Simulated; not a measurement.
# Ge: a line through an energy map

Computed with an electronic-structure code (DFT PBE, scalar-relativistic, plane waves, PAW, unless a step's input says otherwise).

## Step 1: The system as given

The structure is hexagonal, space group P6_3/mmc (No. 194). Conventional cell: a = 4.066 Å, b = 4.066 Å, c = 13.336 Å, α = 90.00°, β = 90.00°, γ = 120.00°. Around Ge (site symmetry 3m) lie 4 Ge at 2.49 Å. Ge (site symmetry 3m) is surrounded by 4 Ge at 2.49 to 2.51 Å.

Structure file:

```
CELL_PARAMETERS angstrom
4.06587 0.00000 0.00000
-2.03294 3.52115 0.00000
0.00000 0.00000 13.33633
ATOMIC_POSITIONS crystal
Ge 0.00000 0.00000 0.40677
Ge 0.00000 0.00000 0.59323
Ge 0.00000 0.00000 0.90677
Ge 0.00000 0.00000 0.09323
Ge 0.33333 0.66667 0.34420
Ge 0.66667 0.33333 0.65580
Ge 0.66667 0.33333 0.84420
Ge 0.33333 0.66667 0.15580
```

It goes back to a database entry, which need not be the stable form.

This cell was relaxed beforehand with the same method: volume 23.87 Å³/atom, gap on the mesh none (metal).

## Step 2: What is varied

The energy is mapped over two normal modes frozen in (zone-centre modes of the cell shown).

- amplitude of mode 4 (48 cm⁻¹), largest displacement: 11 values from −0.515 to 0.515 Å
- amplitude of mode 24 (277 cm⁻¹), largest displacement: 11 values from −0.086 to 0.086 Å

Nothing else is relaxed (the cell and all other modes fixed). Energies count from the relaxed high-symmetry cell. Points are written as (first, second).

The modes come from a phonon run on the reference cell, made beforehand.

The patterns, per unit of each coordinate (Å):

| atom | x1 | y1 | z1 | x2 | y2 | z2 |
| --- | --- | --- | --- | --- | --- | --- |
| Ge1 | 1.000 | 0.000 | 0.000 | 0.000 | 0.992 | 0.000 |
| Ge2 | 1.000 | 0.000 | 0.000 | 0.000 | -0.992 | 0.000 |
| Ge3 | -1.000 | 0.000 | 0.000 | 0.000 | 0.992 | 0.000 |
| Ge4 | -1.000 | 0.000 | 0.000 | 0.000 | -0.992 | 0.000 |
| Ge5 | 0.928 | 0.000 | 0.000 | 0.000 | -1.000 | 0.000 |
| Ge6 | 0.928 | 0.000 | 0.000 | 0.000 | 1.000 | 0.000 |
| Ge7 | -0.928 | 0.000 | 0.000 | 0.000 | -1.000 | 0.000 |
| Ge8 | -0.928 | 0.000 | 0.000 | 0.000 | 1.000 | 0.000 |

## Step 3: Grid point (−0.412 Å, −0.086 Å)

Contents of input.yaml:

```yaml
crystal:
  lattice:
    - [4.0658733778, 0.0, 0.0]
    - [-2.0329366889, 3.5211496337, 0.0]
    - [0.0, 0.0, 13.336334622]
  atoms:
    - { symbol: Ge, position: [-0.1134441611, -0.0242258378, 0.4067747484] }
    - { symbol: Ge, position: [-0.0892183233, 0.0242258378, 0.5932252516] }
    - { symbol: Ge, position: [0.0892183233, -0.0242258378, 0.9067747484] }
    - { symbol: Ge, position: [0.1134441611, 0.0242258378, 0.0932252516] }
    - { symbol: Ge, position: [0.2514612073, 0.691090508, 0.3442031026] }
    - { symbol: Ge, position: [0.5603706993, 0.308909492, 0.6557968974] }
    - { symbol: Ge, position: [0.772962634, 0.3577571747, 0.8442031026] }
    - { symbol: Ge, position: [0.4152054593, 0.6422428253, 0.1557968974] }
basis:
  ecutwfc: 420
kpoints:
  mp_grid: { grid: [12, 12, 4] }
hamiltonian:
  xc: pbe
scf:
  occupations: { method: gaussian, width: 0.15 }
output:
  forces: true
  stress: true
  eigenvalues: true
```

The run is started by

```bash
$ dft run input.yaml --threads 4 --pin off --max-ram 8192MiB --backend cpu --events-out ev --progress --plain --runs-dir out
```

**Question.** How long does this run take on 4 threads of Intel Xeon Platinum 8488C (Sapphire Rapids), shared host, and how much memory does it need?

About 25 s, with a peak of 1.6 GiB.
